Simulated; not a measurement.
# LuH2: response to strain

Aim: deform LuH2 (equal xy, yz and zx engineering shear strains of -1 %) and compute stress, forces and field gradients with LAPW, PAW and all-electron datasets made for the crystal.

Computed with an electronic-structure code (DFT LDA, scalar-relativistic, unless a step's input says otherwise).

### 1 The system as given

The structure is cubic, space group Fm-3m (No. 225). Conventional cell: a = 5.033 Å, b = 5.033 Å, c = 5.033 Å, α = 90.00°, β = 90.00°, γ = 90.00°. Around Lu (site symmetry m-3m) lie 8 H at 2.18 Å. Around H (site symmetry -43m) lie 4 Lu at 2.18 Å.

Structure file:

```
CELL_PARAMETERS angstrom
0.00000 2.51650 2.51650
2.51650 0.00000 2.51650
2.51650 2.51650 0.00000
ATOMIC_POSITIONS crystal
Lu 0.00000 0.00000 0.00000
H 0.25000 0.25000 0.25000
H 0.75000 0.75000 0.75000
```

Atoms are numbered in the order of the input: Lu1, H2, H3.

### 2 After the deformation

Space group Fm-3m before, R-3m after.

### 3 LAPW, all electrons

Contents of input.yaml:

```yaml
crystal:
  lattice:
    - [-0.025165, 2.5039175, 2.5039175]
    - [2.5039175, -0.025165, 2.5039175]
    - [2.5039175, 2.5039175, -0.025165]
  atoms:
    - { symbol: Lu, position: [0.0, 0.0, 0.0] }
    - { symbol: H, position: [0.25, 0.25, 0.25] }
    - { symbol: H, position: [0.75, 0.75, 0.75] }
kpoints:
  mp_grid: { grid: [8, 8, 8] }
  band_path:
    path:
      - [0.0, 0.0, 0.0]
      - [0.5, 0.5, 0.5]
      - [0.2525443832, 0.5, 0.7474556168]
      - [-0.2525443832, 0.2525443832, 0.5]
      - [0.0, 0.0, 0.5]
      - [0.0, 0.0, 0.0]
      - [-0.3762721916, 0.0, 0.3762721916]
      - [0.0, 0.3762721916, 0.6237278084]
      - [0.0, 0.5, 0.5]
    npoints: 5
scf:
  occupations: { method: fermi_dirac, width: 0.02 }
hamiltonian:
  xc: lda
  pseudopotentials: { kind: all_electron, lapw: { basis_error: 0.001 } }
output:
  forces: true
  stress: true
  eigenvalues: true
```

Command:

```bash
> dft run input.yaml --threads 1 --pin off --max-ram 4096MiB --backend cpu --events-out ev --progress --plain --runs-dir out
```

Log:

```text
LAPW: plane waves up to 8.299 Å⁻¹, error target 1.0e-3 eV per atom; small_component_spin mean_spin; H in spheres of 0.696 Å, 1 of its electrons in bands, Dirac shells []; Lu in spheres of 1.462 Å, 41 of its electrons in bands, Dirac shells []
Engine: dft
Pseudopotentials: kind: all_electron
Pseudopotential: Lu, LAPW, valence charge 41, Koelling and Harmon's equation, gaussian nucleus
Pseudopotential: H, LAPW, valence charge 1, Koelling and Harmon's equation, gaussian nucleus
Functional definition: SPW92
  exchange = slater_x
  correlation = pw_c
Crystal: 3 atoms, lattice volume = 31.870 Å³
Basis set: ecut = 262.3944940892773 eV, 325 PW (Γ), exchange–correlation at level 2
Bands: 26, of which v1, the nominal top of the filled ones, is band 22 counted from 1 (21 counted from 0)
Symmetry: 12 space group operations
Space group: R-3m (ITA 166), of the structure as read, at distance tolerance 3.2e-5 Å
k-points: 65 of 512
Non-local potential: Lu, projectors of the file, none
Non-local potential: H, projectors of the file, none
Initial density: superposition of atomic densities (chi_scale 0.1, normalization cell, long waves kept (reshape's long-wave potential 0.00 eV rms))
Initial wavefunctions: plane waves of lowest kinetic energy (no species holds an atomic orbital)
Functional: x = slater, c = lda
iter 1 solved again at ethr=2.96e-3 eV; its pass at ethr=1.00e-1 eV (dr2=1.27e0 eV) is discarded
SCF iter   1: F=—  HF=-396038.014643 eV  |F-HF|=—  |Δ(HF+E_count)|=         —  Δρ=6.22e-2  dr2=1.27e0  ethr=2.96e-3  ⟨swp⟩=2.0  Hψ=10282  notcnv=0
preconditioner: auto → none  [insulator: Δε(μ)=0.051 eV  Ē_g=13.503 eV  σ=0.020 eV  W_gap=0.56  n_scr=14 (ndim 8)  ℏωp=32.9 eV  f_vac=0.000  D(μ)=1.48/eV (n_scr^D=14)  ε∞_Penn≈6.9]
iter 2 solved again at ethr=1.71e-4 eV; its pass at ethr=2.96e-3 eV (dr2=7.35e-2 eV) is discarded
SCF iter   2: F=—  HF=-396037.408255 eV  |F-HF|=—  |Δ(HF+E_count)|=   6.06e-1  Δρ=1.50e-2  dr2=7.35e-2  ethr=1.71e-4  ⟨swp⟩=2.0  Hψ=9032  notcnv=0
SCF iter   3: F=—  HF=-396037.337035 eV  |F-HF|=—  |Δ(HF+E_count)|=   7.12e-2  Δρ=7.11e-3  dr2=1.79e-2  ethr=1.71e-4  ⟨swp⟩=3.0  Hψ=5469  notcnv=0
SCF iter   4: F=—  HF=-396037.260036 eV  |F-HF|=—  |Δ(HF+E_count)|=   7.70e-2  Δρ=1.11e-3  dr2=2.83e-4  ethr=4.16e-5  ⟨swp⟩=3.0  Hψ=5508  notcnv=0
SCF iter   5: F=—  HF=-396037.259730 eV  |F-HF|=—  |Δ(HF+E_count)|=   3.06e-4  Δρ=3.10e-4  dr2=3.12e-5  ethr=6.59e-7  ⟨swp⟩=2.9  Hψ=5101  notcnv=0
SCF iter   6: F=—  HF=-396037.259725 eV  |F-HF|=—  |Δ(HF+E_count)|=   5.15e-6  Δρ=5.24e-5  dr2=7.31e-7  ethr=7.25e-8  ⟨swp⟩=2.9  Hψ=5112  notcnv=0
SCF iter   7: F=—  HF=-396037.259723 eV  |F-HF|=—  |Δ(HF+E_count)|=   2.18e-6  Δρ=8.94e-6  dr2=2.00e-8  ethr=1.70e-9  ⟨swp⟩=3.0  Hψ=5279  notcnv=0
SCF iter   8: F=-396037.259723 eV  HF=-396037.259723 eV  |F-HF|=7.57e-10  |Δ(HF+E_count)|=   7.11e-8  Δρ=8.60e-7  dr2=2.12e-10  ethr=4.66e-11  ⟨swp⟩=3.0  Hψ=5301  notcnv=0
SCF 1 converged in 8 iterations: F = -396037.259723 eV  dr2 = 2.12e-10
NSCF: frozen V_eff on 41 k-points
SCF converged after 8 iterations
Free energy (F): -396037.259723 eV
Harris-Foulkes:  -396037.259723 eV  (|F-HF|=7.57e-10)
Internal energy: -396037.256474 eV  (E = F + TS)
E sigma→0 (E₀):  -396037.258098 eV
Entropy (-TS):   -0.003249 eV (-1.083 meV/atom)
Fermi energy:    14.193601 eV
--- Per-component energies (eV) ---
  E_band       = -3734.148610
  E_kinetic    = 439156.173730
  E_xc         = -7987.800048
  E_electrostatic = -827205.630156  (all electrons and nuclei)
  E_smearing   = -0.003249  (= −TS)
  E_closure    = 0.000000  (closes the sum)
  E_atoms      = -396022.938852  (free atoms, spherical and without spin; not in F)
  Σ components = -396037.259723   (vs F -396037.259723, Δ=0.00e0)
  Basis errors (estimates in eV, not in F): energy 4.2e-4 per atom: plane waves 4.0e-4 (2.4e-4 summed), levels above the bands 1.5e-138, relativity 2.5e-9, radial functions 2.2e-5, core shells 2.9e-8; eigenvalues (radial functions only) 9.5e-6; not estimated: angular momenta, meshes, grids; target (lapw.basis_error) 1.0e-3; muffin-tin radii H 0.696 Å, Lu 1.462 Å
--- Forces (eV/Å), atoms counted from 1 ---
  atom   1  Lu     0.00000000    -0.00000000    -0.00000000
  atom   2  H      0.03341584     0.03341584     0.03341584
  atom   3  H     -0.03341584    -0.03341584    -0.03341584
  max |Σ_I F_I| component: 1.39e-17 eV/Å
--- Stress (GPa, compression-positive) ---
       -6.708951       0.924198       0.924198
        0.924198      -6.708951       0.924198
        0.924198       0.924198      -6.708951
  P = ⅓ Tr σ = -6.7090 GPa (-67.090 kbar)
--- Band table (eV; the first three rows and the last of 65) ---
  k-point 0: bands = ["-337.9267", "-337.9267", "-337.9249", "-172.4149", "-172.4149", "-172.4131", "-172.4108", "-172.4108", "-41.9785", "-12.5195", "-12.5195", "-12.5036", "4.8893", "8.8715", "9.1647", "9.1647", "9.1669", "9.2306", "9.2356", "9.2356", "13.7949", "15.3995", "15.3995", "15.5725", "18.2554", "18.2554"]
  k-point 1: bands = ["-337.9267", "-337.9267", "-337.9249", "-172.4149", "-172.4149", "-172.4131", "-172.4108", "-172.4108", "-41.9753", "-12.5851", "-12.5272", "-12.5138", "5.2453", "8.8714", "9.1630", "9.1707", "9.1725", "9.2200", "9.2242", "9.2356", "12.4683", "15.5772", "15.7407", "17.1452", "18.0523", "18.0705"]
  k-point 2: bands = ["-337.9267", "-337.9267", "-337.9249", "-172.4149", "-172.4149", "-172.4131", "-172.4108", "-172.4108", "-41.9678", "-12.7427", "-12.5457", "-12.5346", "6.1663", "8.8746", "9.1634", "9.1801", "9.1823", "9.2017", "9.2038", "9.2363", "11.1214", "15.7715", "15.9485", "18.0858", "18.1329", "19.1444"]
  k-point 64: bands = ["-337.9267", "-337.9267", "-337.9249", "-172.4149", "-172.4149", "-172.4131", "-172.4108", "-172.4108", "-41.9551", "-12.9630", "-12.5810", "-12.5810", "7.5921", "8.9221", "9.1573", "9.1573", "9.1893", "9.2196", "9.2196", "9.2335", "10.3899", "15.4956", "15.4956", "19.1098", "19.8148", "19.8148"]
```

It took 17 s on 1 thread of Arm Neoverse V1, shared host; peak memory 0.33 GiB.

Read from it: pressure -6.71 GPa; no gap; largest force 0.058 eV/Å.

### 4 PAW on the default files

Contents of input.yaml:

```yaml
crystal:
  lattice:
    - [-0.025165, 2.5039175, 2.5039175]
    - [2.5039175, -0.025165, 2.5039175]
    - [2.5039175, 2.5039175, -0.025165]
  atoms:
    - { symbol: Lu, position: [0.0, 0.0, 0.0] }
    - { symbol: H, position: [0.25, 0.25, 0.25] }
    - { symbol: H, position: [0.75, 0.75, 0.75] }
kpoints:
  mp_grid: { grid: [8, 8, 8] }
scf:
  occupations: { method: fermi_dirac, width: 0.02 }
hamiltonian:
  xc: lda
  pseudopotentials: { kind: paw }
output:
  forces: true
  stress: true
  eigenvalues: true
  efg: { contact_densities: true }
```

Command:

```bash
> dft run input.yaml --threads 1 --pin off --max-ram 4096MiB --backend cpu --events-out ev --progress --plain --runs-dir out
```

Log:

```text
Lu: output.efg is read without spin–orbit coupling, which moves field gradients at and beside such atoms by some per cent and up to a factor of two; PAW files take it under magnetization.noncollinear and magnetization.spin_orbit
[... 1 set-up line as earlier in the session ...]
Pseudopotentials: kind: paw
Pseudopotential: Lu, paw, valence charge 25, recommended cutoff 420 eV (normal)
Pseudopotential: H, paw, valence charge 1, recommended cutoff 420 eV (normal)
[... 3 set-up lines as earlier in the session ...]
Crystal: 3 atoms, lattice volume = 31.870 Å³
Basis set: ecut = 420 eV, 609 PW (Γ)
Bands: 18, of which v1, the nominal top of the filled ones, is band 14 counted from 1 (13 counted from 0)
[... 2 set-up lines as earlier in the session ...]
k-points: 65 of 512
Non-local potential: Lu, projectors of the file, l = 0: 3, l = 1: 2, l = 2: 2, l = 3: 3
Non-local potential: H, projectors of the file, l = 0: 2, l = 1: 1
PAW form: soft (Blöchl's): semilocal exchange-correlation on the pseudo side does not see the compensation charge
PAW frozen core: Lu, regenerated for the run's functional, and the local potential with it (the file was generated under x = pbe(κ = 0.804, μ = 0.2195149727645171), c = pbe(β = 0.06672455060314922))
PAW one-centre angular grid: Lu, 590 points (default); XC on 64 Gauss nodes
PAW one-centre angular grid: H, 110 points (default); XC on 64 Gauss nodes
Initial density: superposition of atomic densities (neutral atoms: chi_scale 0, normalization atom), corrected by the library's trained network
Initial wavefunctions: pseudopotential atomic-orbital guess
[... 1 set-up line as earlier in the session ...]
SCF iter   1: F=—  HF=-14526.460702 eV  |F-HF|=—  |Δ(HF+E_count)|=         —  Δρ=1.08e-2  dr2=2.65e-2  ethr=1.77e-3  ⟨swp⟩=5.4  Hψ=6725  notcnv=0
preconditioner: auto → Kerker (q_TF=auto, 2.654 Å⁻¹)  [metal: Δε(μ)=0.009 eV  Ē_g=14.311 eV  σ=0.020 eV  W_gap=0.11  n_scr=14 (ndim 8)  ℏωp=32.9 eV  f_vac=0.000  D(μ)=2.87/eV (n_scr^D=26)]
SCF iter   2: F=—  HF=-14526.451772 eV  |F-HF|=—  |Δ(HF+E_count)|=   8.93e-3  Δρ=6.04e-3  dr2=8.54e-3  ethr=9.81e-5  ⟨swp⟩=3.3  Hψ=3092  notcnv=0  defer=28
SCF iter   3: F=—  HF=-14526.451463 eV  |F-HF|=—  |Δ(HF+E_count)|=   3.10e-4  Δρ=2.91e-3  dr2=2.37e-3  ethr=3.16e-5  ⟨swp⟩=4.1  Hψ=3203  notcnv=0  defer=28
SCF iter   4: F=—  HF=-14526.448240 eV  |F-HF|=—  |Δ(HF+E_count)|=   3.22e-3  Δρ=7.66e-4  dr2=9.05e-5  ethr=8.79e-6  ⟨swp⟩=3.2  Hψ=3436  notcnv=0  defer=28
SCF iter   5: F=—  HF=-14526.448274 eV  |F-HF|=—  |Δ(HF+E_count)|=   3.31e-5  Δρ=1.54e-4  dr2=8.31e-6  ethr=3.35e-7  ⟨swp⟩=2.1  Hψ=2185  notcnv=0  defer=28
SCF iter   6: F=—  HF=-14526.448271 eV  |F-HF|=—  |Δ(HF+E_count)|=   2.51e-6  Δρ=4.70e-5  dr2=7.24e-7  ethr=3.08e-8  ⟨swp⟩=3.0  Hψ=2641  notcnv=0  defer=28
SCF iter   7: F=—  HF=-14526.448271 eV  |F-HF|=—  |Δ(HF+E_count)|=   8.70e-8  Δρ=2.89e-5  dr2=2.16e-7  ethr=3.70e-10  ⟨swp⟩=11.2  Hψ=8109  notcnv=0
SCF iter   8: F=-14526.448271 eV  HF=-14526.448271 eV  |F-HF|=4.40e-10  |Δ(HF+E_count)|=   5.65e-8  Δρ=4.84e-6  dr2=2.79e-9  ethr=3.70e-10  ⟨swp⟩=5.9  Hψ=5454  notcnv=0
SCF 1 converged in 8 iterations: F = -14526.448271 eV  dr2 = 2.79e-9
SCF converged after 8 iterations
Free energy (F): -14526.448271 eV
Harris-Foulkes:  -14526.448271 eV  (|F-HF|=4.40e-10)
Internal energy: -14526.445022 eV  (E = F + TS)
E sigma→0 (E₀):  -14526.446647 eV
Entropy (-TS):   -0.003249 eV (-1.083 meV/atom)
Fermi energy:    13.028476 eV
--- Per-component energies (eV) ---
  E_band       = -13.873990
  E_kinetic    = 448.200868
  E_local      = -6814.602674  (includes V_loc(G=0)·N_el)
  E_nonlocal   = 588.982813
  E_hartree    = 2850.995514
  E_xc         = -235.424627
  E_vxc        = -282.749531  (∫ρ·V_xc dr)
  E_paw        = -7136.782219  (= ΣΔE_a)
  E_vpaw       = 344.304921  (= ΣTr[D̂ρ^β])
  E_aug_tail   = -0.002244  (compensation charges beyond the density's cutoff)
  E_ewald      = -4230.131088
  E_core_change = 2.318635  (= ΣΔE_core)
  E_smearing   = -0.003249  (= −TS)
  E_closure    = 0.000000  (closes the sum)
  Σ components = -14526.448271   (vs F -14526.448271, Δ=0.00e0)
--- Forces (eV/Å), atoms counted from 1 ---
  atom   1  Lu     0.00000000     0.00000000    -0.00000000
  atom   2  H      0.03350636     0.03350636     0.03350636
  atom   3  H     -0.03350636    -0.03350636    -0.03350636
  max |Σ_I F_I| component: 6.94e-18 eV/Å
--- Stress (GPa, compression-positive) ---
       -6.692648       0.925589       0.925589
        0.925589      -6.692648       0.925589
        0.925589       0.925589      -6.692648
  P = ⅓ Tr σ = -6.6926 GPa (-66.926 kbar)
--- PAW observables at the nuclei: V_zz in 10²¹ V/m², potentials from the cell's mean, atoms counted from 1 ---
  atom   1  Lu V_zz =    -2.400660   η = 0.0000   by run symmetry: allowed
            electrostatic potential = -13868.870683 V   contact ρ = 6938565.119818 e/Å³
  atom   2  H  V_zz =    +0.027997   η = 0.0000   by run symmetry: allowed
            electrostatic potential = -47.648636 V   contact ρ = 2.756206 e/Å³
  atom   3  H  V_zz =    +0.027997   η = 0.0000   by run symmetry: allowed
            electrostatic potential = -47.648636 V   contact ρ = 2.756206 e/Å³
--- Band table (eV; the first three rows and the last of 65) ---
  k-point 0: bands = ["-43.1463", "-13.6854", "-13.6854", "-13.6696", "3.7238", "7.7110", "8.0037", "8.0037", "8.0060", "8.0695", "8.0745", "8.0745", "12.6309", "14.2342", "14.2342", "14.4071", "17.0894", "17.0894"]
  k-point 1: bands = ["-43.1432", "-13.7510", "-13.6931", "-13.6798", "4.0798", "7.7108", "8.0020", "8.0097", "8.0115", "8.0589", "8.0630", "8.0744", "11.3041", "14.4119", "14.5754", "15.9801", "16.8864", "16.9046"]
  k-point 2: bands = ["-43.1356", "-13.9086", "-13.7116", "-13.7006", "5.0009", "7.7137", "8.0023", "8.0190", "8.0213", "8.0406", "8.0427", "8.0752", "9.9568", "14.6061", "14.7830", "16.9201", "16.9672", "17.9793"]
  k-point 64: bands = ["-43.1230", "-14.1290", "-13.7470", "-13.7470", "6.4267", "7.7609", "7.9961", "7.9961", "8.0285", "8.0586", "8.0586", "8.0724", "9.2256", "14.3301", "14.3301", "17.9448", "18.6487", "18.6487"]
```

Wall time 4.6 s (1 thread of Arm Neoverse V1, shared host); peak memory 0.36 GiB.

Result: pressure -6.69 GPa; no gap; largest force 0.058 eV/Å; Vzz Lu1 -2.40 (η = 0.00), H2 0.03 (η = 0.00) (10²¹ V/m²).

[end of part 1 of 2]
